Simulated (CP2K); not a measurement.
TiWC2:

```xyz
4
Lattice="5.3570 0.0000 0.0000 4.4780 2.9403 0.0000 4.4780 1.3387 2.6178" Properties=species:S:1:pos:R:3 pbc="T T T"
W     0.0000    0.0000    0.0000
Ti    7.1565    2.1395    1.3089
C    10.7437    3.2119    1.9650
C     3.5692    1.0671    0.6528
```

The cell comes from a database or a generator and needn't be the stable form of this composition.

Program: CP2K 2026.2. Alike in all runs: task band structure; potentials or basis POTENTIAL_UZH W GTH-SCAN-q14, Ti GTH-SCAN-q12, C GTH-SCAN-q4; TZVP-MOLOPT-SCAN-GTH basis; no spin polarisation; cell as given; k mesh 10 × 10 × 10.

Q: Order these runs on this cell by their pressure, lowest first.
A. level r2SCAN; smearing fermi-dirac 0.0259 eV; EPS_DEFAULT 1.0E-9; NGRIDS 5; points a segment of the path (NPOINTS) 6; bands added on the path 6
B. level SCAN; smearing fermi-dirac 0.05 eV; EPS_DEFAULT 1.0E-10; NGRIDS 4; points a segment of the path (NPOINTS) 6; bands added on the path 4
C. level TASK; smearing fermi-dirac 0.0259 eV; EPS_DEFAULT 1.0E-9; NGRIDS 5; points a segment of the path (NPOINTS) 10; bands added on the path 4

A: B (-7.0 GPa), A (-5.4 GPa), C (0.5 GPa).

Caveats: the basis of atomic orbitals isn't converged, which shifts pressures, moduli and gaps; the potentials were made for another functional, which shifts forces and pressure (some runs).

Wall time of the runs with 4 atoms in the input: r2SCAN band structure, 4.2 min; TASK band structure, 4.6 min; SCAN band structure, 7.5 min. They ran on 3 MPI ranks of Arm Neoverse V2. Launch command: `OMP_NUM_THREADS=1 mpirun -n 3 cp2k.psmp -i tiwc2_bands.inp -o tiwc2_bands.out`. This isn't a like-for-like benchmark. The hosts were shared with other jobs.
